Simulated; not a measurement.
# YCo2B2C: a tetragonal deformation path, part 2 of 2

Aim: for YCo2B2C, look for other minima along a tetragonal path.

DFT PBEsol, scalar-relativistic, plane waves, PAW. The steps go on from the part before.

## 9. Point ρ = 0.960

input.yaml reads:

```yaml
crystal:
  lattice:
    - [-1.7684300951, 1.7684300951, 4.9966873055]
    - [1.7684300951, -1.7684300951, 4.9966873055]
    - [1.7684300951, 1.7684300951, -4.9966873055]
  atoms:
    - { symbol: "Y", position: [0.5, 0.5, 0.0] }
    - { symbol: Co, position: [0.75, 0.25, 0.5] }
    - { symbol: Co, position: [0.25, 0.75, 0.5] }
    - { symbol: B, position: [0.1465875044, 0.1465875044, 0.0] }
    - { symbol: B, position: [0.8534124956, 0.8534124956, 0.0] }
    - { symbol: C, position: [0.0, 0.0, 0.0] }
basis:
  ecutwfc: 420
kpoints:
  mp_grid: { grid: [22, 22, 22] }
hamiltonian:
  xc: pbesol
scf:
  occupations: { method: gaussian, width: 0.15 }
output:
  forces: true
  stress: true
  eigenvalues: true
  write_density: true
  write_potential: true
  elf: true
  volumetric_format: npy
```

Command:

```bash
$ dft run input.yaml --threads 1 --pin off --max-ram 2560MiB --backend cpu --events-out ev --progress --plain --runs-dir out
```

Standard output, cut to the lines that bear on the results:

```text
[...]
SCF converged after 8 iterations
Free energy (F): -14535.998352 eV
[...]
E sigma→0 (E₀):  -14535.977157 eV
Entropy (-TS):   -0.042391 eV (-7.065 meV/atom)
Fermi energy:    14.500082 eV
[...]
--- Forces (eV/Å), atoms counted from 1 ---
  atom   1  Y     -0.00000000    -0.00000000     0.00000000
  atom   2  Co     0.00000000    -0.00000000     0.00000000
  atom   3  Co    -0.00000000    -0.00000000    -0.00000000
  atom   4  B     -0.00000000    -0.00000000     0.97163853
  atom   5  B      0.00000000     0.00000000    -0.97163853
  atom   6  C      0.00000000     0.00000000     0.00000000
[...]
--- Stress (GPa, compression-positive) ---
       -3.244998      -0.000000       0.000000
       -0.000000      -3.244998      -0.000000
        0.000000      -0.000000       9.196175
  P = ⅓ Tr σ = 0.9021 GPa (9.021 kbar)
--- Band table (eV; the first three rows and the last of 834) ---
[...]
```

It took 2.6 min on 1 thread of Arm Neoverse V1, shared host; peak memory 1.3 GiB.

The maps below are laid out on this run's own conventional cell (a, b, c = 3.537, 3.537, 9.993 Å).

Density in a lattice plane of the grid's cell (edges 3.54 and 9.99 Å, at 0.000 of the third edge), which holds Y and Co and B and C.

Values in e/Å³, 12 rows by 6 columns:
```
 1.38  0.65  0.19  0.12  0.19  0.65
 0.45  0.66  0.53  1.11  0.53  0.66
 0.33  0.37  3.77 51.61  3.77  0.37
 0.13  0.16  0.40  1.11  0.39  0.16
 1.24  0.51  0.13  0.12  0.13  0.51
 3.11  2.73  0.24  0.10  0.24  2.73
 1.24  0.51  0.13  0.12  0.13  0.51
 0.13  0.16  0.39  1.11  0.40  0.16
 0.33  0.37  3.77 51.61  3.77  0.37
 0.45  0.66  0.53  1.11  0.53  0.66
 1.38  0.65  0.19  0.12  0.19  0.65
 1.76  1.08  0.23  0.10  0.23  1.08
```
Columns run along the first of these edges and rows up along the second, over one cell in 6 and 12 even steps from the bottom left corner. Atoms in the plane (fractional): Y at (0.00, 0.50), Co at (0.50, 0.75), Co at (0.50, 0.25), B at (0.00, 0.15), B at (0.00, 0.85), C at (0.00, 0.00).

ELF in the same plane.

Ten even steps from ' ' (0.00) to '@' (0.98):
```
##%%**::..::**%%
****==::::::==**
  ::++::..::++::
==**----**----**
++==..##@@##..==
::::..--**--..::
....::......::..
++::  ..::..  ::
%%%%==  ..  ==%%
--%%**      **%%
%%%%==  ..  ==%%
++::  ..::..  ::
....::......::..
::::..--**--..::
++==..##@@##..==
==**----**----**
  ::++::..::++::
****==::::::==**
##%%**::..::**%%
  ++##--  --##++
```
Columns run along the first of these edges and rows up along the second, over one cell in 8 and 20 even steps from the bottom left corner. Atoms in the plane (fractional): Y at (0.00, 0.50), Co at (0.50, 0.75), Co at (0.50, 0.25), B at (0.00, 0.15), B at (0.00, 0.85), C at (0.00, 0.00).

Both are smooth fields of the valence electrons: close to the nuclei they are not physical.

Maxima of ELF outside the ion cores: 0.89 on the B–C line, 0.7 Å from B; 0.70 beside B, off the lines to its neighbours, 0.8 Å from B.

## 10. ρ = 1.050

Changes to input.yaml since step 9:

```diff
@@ -2,5 +2,5 @@
   lattice:
-    - [-1.7684300951, 1.7684300951, 4.9966873055]
-    - [1.7684300951, -1.7684300951, 4.9966873055]
-    - [1.7684300951, 1.7684300951, -4.9966873055]
+    - [-1.7163869681, 1.7163869681, 5.3042935325]
+    - [1.7163869681, -1.7163869681, 5.3042935325]
+    - [1.7163869681, 1.7163869681, -5.3042935325]
   atoms:
```

Command:

```bash
$ dft run input.yaml --threads 1 --pin off --max-ram 2560MiB --backend cpu --events-out ev --progress --plain --runs-dir out
```

Standard output:

```text
Warning: RAYON_NUM_THREADS=1 ignored (pool sized by the plan → 1); use --threads N
basis.fft_grid_basis auto: the FFT boxes are laid along the combinations [[1, -1, 0], [0, 1, 0], [1, 0, 1]] of the cell's own vectors, 4.855, 5.833 and 3.433 Å long. The dense box has 36×40×24 points. Along the cell's own vectors, as sized, it would have 40×40×40, 1.85 times as many. Of the 16 symmetry operations that the crystal satisfies within crystal.symmetry.tolerance (time reversal apart; of a slab, those that keep its plane) the dense box along the cell's own vectors carries 16, and the one as laid loses 14 of those. basis.fft_grid_basis: typed keeps the cell's own vectors: state it where this run's energies or levels are differenced outside the engine with another run's, or held beside a run that keeps those vectors. Those combinations have planes normal to reciprocal vector 3, as the cell's own vectors have. Each planar average written beside output.write_density, output.write_potential has a row for each plane of the box: 24. The volumetric files lie along those combinations, not along the cell's own vectors: a cube or XSF file states them, and fields.json those of NumPy files.
Engine: dft, aarch64-unknown-linux-gnu
[... 6 set-up lines as earlier in the session ...]
  exchange = pbesol_x
  correlation = pbesol_c
Crystal: 6 atoms, lattice volume = 62.505 Å³
Basis set: ecut = 420 eV, 1217 PW (Γ), FFT grids on a1−a2, a2, a1+a3, exchange–correlation on 72×80×48 points (8 copies of the dense FFT grid, shifted against one another)
Bands: 34, of which v1, the nominal top of the filled ones, is band 28 counted from 1 (27 counted from 0)
[... 2 set-up lines as earlier in the session ...]
k-points: 834 of 10648
Non-local potential: Y, projectors of the file, l = 0: 3, l = 1: 2, l = 2: 2, l = 3: 1
Non-local potential: Co, projectors of the file, l = 0: 3, l = 1: 2, l = 2: 3, l = 3: 1
Non-local potential: B, projectors of the file, l = 0: 2, l = 1: 2, l = 2: 1
Non-local potential: C, projectors of the file, l = 0: 2, l = 1: 2, l = 2: 1
PAW form: soft (Blöchl's): semilocal exchange-correlation on the pseudo side does not see the compensation charge
PAW frozen core: Y, regenerated for the run's functional, and the local potential with it (the file was generated under x = pbe(κ = 0.804, μ = 0.2195149727645171), c = pbe(β = 0.06672455060314922))
PAW frozen core: Co, regenerated for the run's functional, and the local potential with it (the file was generated under x = pbe(κ = 0.804, μ = 0.2195149727645171), c = pbe(β = 0.06672455060314922))
PAW frozen core: B, regenerated for the run's functional, and the local potential with it (the file was generated under x = pbe(κ = 0.804, μ = 0.2195149727645171), c = pbe(β = 0.06672455060314922))
PAW frozen core: C, regenerated for the run's functional, and the local potential with it (the file was generated under x = pbe(κ = 0.804, μ = 0.2195149727645171), c = pbe(β = 0.06672455060314922))
PAW one-centre angular grid: Y, 590 points (default); XC on 64 Gauss nodes
PAW one-centre angular grid: Co, 590 points (default); XC on 64 Gauss nodes
PAW one-centre angular grid: B, 110 points (default); XC on 64 Gauss nodes
PAW one-centre angular grid: C, 110 points (default); XC on 64 Gauss nodes
Initial density: superposition of atomic densities (neutral atoms: chi_scale 0, normalization atom), corrected by the library's trained network
Initial wavefunctions: pseudopotential atomic-orbital guess
Functional: x = pbesol(κ = 0.804, μ = 0.12345679012345678), c = pbesol(β = 0.046)
SCF iter   1: F=—  HF=-14536.010856 eV  |F-HF|=—  |Δ(HF+E_count)|=         —  Δρ=2.66e-2  dr2=3.41e-1  ethr=1.77e-3  ⟨swp⟩=5.2  Hψ=104590  notcnv=0
preconditioner: auto → Kerker (q_TF=auto, 2.671 Å⁻¹)  [metal: Δε(μ)=0.002 eV  Ē_g=9.651 eV  σ=0.150 eV  W_gap=0.01  n_scr=24 (ndim 8)  ℏωp=28.6 eV  f_vac=0.000  D(μ)=4.66/eV (n_scr^D=54)]
SCF iter   2: F=—  HF=-14535.980776 eV  |F-HF|=—  |Δ(HF+E_count)|=   3.01e-2  Δρ=7.64e-3  dr2=4.33e-2  ethr=6.20e-4  ⟨swp⟩=2.0  Hψ=38113  notcnv=0  defer=132
SCF iter   3: F=—  HF=-14535.976297 eV  |F-HF|=—  |Δ(HF+E_count)|=   4.48e-3  Δρ=1.63e-3  dr2=4.64e-3  ethr=7.87e-5  ⟨swp⟩=1.0  Hψ=27093  notcnv=0  defer=133
SCF iter   4: F=—  HF=-14535.975587 eV  |F-HF|=—  |Δ(HF+E_count)|=   7.10e-4  Δρ=4.86e-4  dr2=3.92e-4  ethr=8.44e-6  ⟨swp⟩=2.5  Hψ=37953  notcnv=0  defer=134
SCF iter   5: F=—  HF=-14535.975514 eV  |F-HF|=—  |Δ(HF+E_count)|=   7.28e-5  Δρ=3.48e-4  dr2=3.31e-5  ethr=7.13e-7  ⟨swp⟩=2.1  Hψ=36747  notcnv=0  defer=134
SCF iter   6: F=—  HF=-14535.975502 eV  |F-HF|=—  |Δ(HF+E_count)|=   1.26e-5  Δρ=1.21e-4  dr2=1.04e-5  ethr=6.02e-8  ⟨swp⟩=2.0  Hψ=39730  notcnv=0  defer=200
SCF iter   7: F=—  HF=-14535.975501 eV  |F-HF|=—  |Δ(HF+E_count)|=   2.12e-7  Δρ=3.80e-5  dr2=1.48e-6  ethr=1.89e-8  ⟨swp⟩=1.1  Hψ=27848  notcnv=0  defer=203
SCF iter   8: F=-14535.975501 eV  HF=-14535.975501 eV  |F-HF|=1.81e-8  |Δ(HF+E_count)|=   1.78e-7  Δρ=9.13e-6  dr2=4.43e-8  ethr=1.82e-10  ⟨swp⟩=11.9  Hψ=195972  notcnv=0
SCF 1 converged in 8 iterations: F = -14535.975501 eV  dr2 = 4.43e-8
SCF converged after 8 iterations
Free energy (F): -14535.975501 eV
Harris-Foulkes:  -14535.975501 eV  (|F-HF|=1.81e-8)
Internal energy: -14535.924868 eV  (E = F + TS)
E sigma→0 (E₀):  -14535.950185 eV
Entropy (-TS):   -0.050633 eV (-8.439 meV/atom)
Fermi energy:    14.405564 eV
--- Per-component energies (eV) ---
  E_band       = -595.286200
  E_kinetic    = 1412.710741
  E_local      = -8446.576752  (includes V_loc(G=0)·N_el)
  E_nonlocal   = 1010.083102
  E_hartree    = 3610.399805
  E_xc         = -604.636837
  E_vxc        = -750.413771  (∫ρ·V_xc dr)
  E_paw        = -5984.678006  (= ΣΔE_a)
  E_vpaw       = -1041.872639  (= ΣTr[D̂ρ^β])
  E_aug_tail   = 0.000069  (compensation charges beyond the density's cutoff)
  E_ewald      = -5533.803124
  E_core_change = 0.576134  (= ΣΔE_core)
  E_smearing   = -0.050633  (= −TS)
  E_closure    = 0.000000  (closes the sum)
  Σ components = -14535.975501   (vs F -14535.975501, Δ=0.00e0)
--- Forces (eV/Å), atoms counted from 1 ---
  atom   1  Y     -0.00000000     0.00000000     0.00000000
  atom   2  Co     0.00000000    -0.00000000     0.00000000
  atom   3  Co     0.00000000     0.00000000     0.00000000
  atom   4  B      0.00000000     0.00000000    -0.85520859
  atom   5  B      0.00000000     0.00000000     0.85520859
  atom   6  C      0.00000000     0.00000000     0.00000000
  max |Σ_I F_I| component: 2.22e-16 eV/Å
--- Stress (GPa, compression-positive) ---
        4.549098       0.000000       0.000000
        0.000000       4.549098       0.000000
       -0.000000      -0.000000      -9.494138
  P = ⅓ Tr σ = -0.1320 GPa (-1.320 kbar)
--- Band table (eV; the first three rows and the last of 834) ---
  k-point 0: bands = ["-79.8309", "-79.7782", "-43.4186", "-43.4186", "-43.2097", "-43.2097", "-43.1136", "-43.0638", "-26.8631", "-7.0444", "-6.8273", "-6.8273", "1.4920", "6.0209", "6.3670", "9.5234", "10.9008", "10.9008", "11.4721", "12.5285", "13.0619", "13.0619", "13.8686", "14.2097", "14.2097", "14.4249", "14.6631", "14.8495", "14.8495", "15.4589", "15.4670", "19.0360", "19.2367", "20.8668"]
  k-point 1: bands = ["-79.8304", "-79.7787", "-43.4191", "-43.4140", "-43.2145", "-43.2093", "-43.1131", "-43.0643", "-26.8612", "-7.0409", "-6.8452", "-6.8378", "1.5488", "6.0692", "6.3598", "9.5478", "10.8099", "10.9000", "11.5080", "12.5488", "12.9577", "13.0637", "13.8598", "13.8963", "13.9981", "14.6289", "14.6863", "14.7419", "14.8750", "15.5397", "15.6305", "19.0732", "19.4462", "20.7702"]
  k-point 2: bands = ["-79.8288", "-79.7803", "-43.4209", "-43.4005", "-43.2287", "-43.2080", "-43.1116", "-43.0658", "-26.8556", "-7.0308", "-6.8953", "-6.8682", "1.7084", "6.2101", "6.3421", "9.6208", "10.5692", "10.8983", "11.5909", "12.5975", "12.6599", "13.0525", "13.5412", "13.6271", "13.8409", "14.4133", "14.5274", "14.5470", "15.5312", "15.6767", "15.8955", "19.1325", "19.8280", "20.3650"]
  k-point 833: bands = ["-79.8309", "-79.7782", "-43.4186", "-43.4186", "-43.2097", "-43.2097", "-43.1136", "-43.0638", "-26.8627", "-7.0638", "-6.8267", "-6.8267", "1.7316", "4.6452", "8.7886", "8.8568", "11.0994", "11.0994", "11.4773", "12.0893", "12.0893", "12.4028", "13.0994", "13.6034", "14.3391", "14.3391", "14.6540", "15.4589", "15.5845", "17.4423", "17.4423", "18.0227", "18.0227", "19.1986"]
```

Run time: 2.4 min. Hardware: 1 thread of Arm Neoverse V1, shared host; peak memory 1.3 GiB.

The maps below are laid out on this run's own conventional cell (a, b, c = 3.433, 3.433, 10.609 Å).

Density in a lattice plane of the grid's cell (edges 3.43 and 10.61 Å, at 0.000 of the third edge), which holds Y and Co and B and C.

Ten even steps from '0' (0.11 e/Å³) to '9' (51.08 e/Å³):
```
00000000
00000000
00000000
00001000
00029200
00001000
00000000
00000000
00000000
00000000
00000000
00000000
00000000
00001000
00029200
00001000
00000000
00000000
00000000
00000000
```
Columns run along the first of these edges and rows up along the second, over one cell in 8 and 20 even steps from the bottom left corner. Atoms in the plane (fractional): Y at (0.00, 0.50), Co at (0.50, 0.75), Co at (0.50, 0.25), B at (0.00, 0.15), B at (0.00, 0.85), C at (0.00, 0.00).

ELF in the same plane.

Ten even steps from ' ' (0.01) to '@' (0.98):
```
##%%**::  ::**%%
++**==::..::==**
  ::++::..::++::
==**----++----**
==--..##@@##..--
::::..--++--..::
....::......::..
==::  ......  ::
%%%%==      ==%%
--##**  ..  **##
%%%%==      ==%%
==::  ......  ::
....::......::..
::::..--++--..::
==--..##@@##..--
==**----++----**
  ::++::..::++::
++**==::..::==**
##%%**::  ::**%%
  ++##--..--##++
```
Columns run along the first of these edges and rows up along the second, over one cell in 8 and 20 even steps from the bottom left corner. Atoms in the plane (fractional): Y at (0.00, 0.50), Co at (0.50, 0.75), Co at (0.50, 0.25), B at (0.00, 0.15), B at (0.00, 0.85), C at (0.00, 0.00).

Both are smooth fields of the valence electrons: close to the nuclei they are not physical.

The highest ELF values outside the cores: 0.88 on the B–C line, 0.8 Å from B; 0.77 in the shell around C, 0.8 Å from C; 0.71 on the B–Co line, 0.7 Å from B.

## 11. The scan collected

Collected from the runs (energy zero: the undisturbed cell):

| ρ | ΔE (meV/atom) | pressure (GPa) | space group |
| --- | --- | --- | --- |
| 0.850 | 181.8 | 7.5 | I4/mmm |
| 0.920 | 46.3 | 2.5 | I4/mmm |
| 0.960 | 11.0 | 0.9 | I4/mmm |
| 1.000 | 0.0 | 0.0 | I4/mmm |
| 1.050 | 14.8 | -0.1 | I4/mmm |
| 1.100 | 56.3 | 0.5 | I4/mmm |
| 1.200 | 205.3 | 3.7 | I4/mmm |

## 12. Results

The summary covers parts 1 to 2.

| quantity | value |
| --- | --- |
| highest point | 205.3 meV/atom at ρ = 1.200 |
| step 6, run with ecutwfc 25.7 Ry (against step 5) | +28.7 meV/atom; the largest force goes from 1.82 to 1.86 eV/Å |

In words: The undisturbed cell stays the lowest of the sampled points. No sampled point inside the path is a dip, apart from those named. The final runs have no spin polarisation, so no magnetic state was tried and one may lie lower.
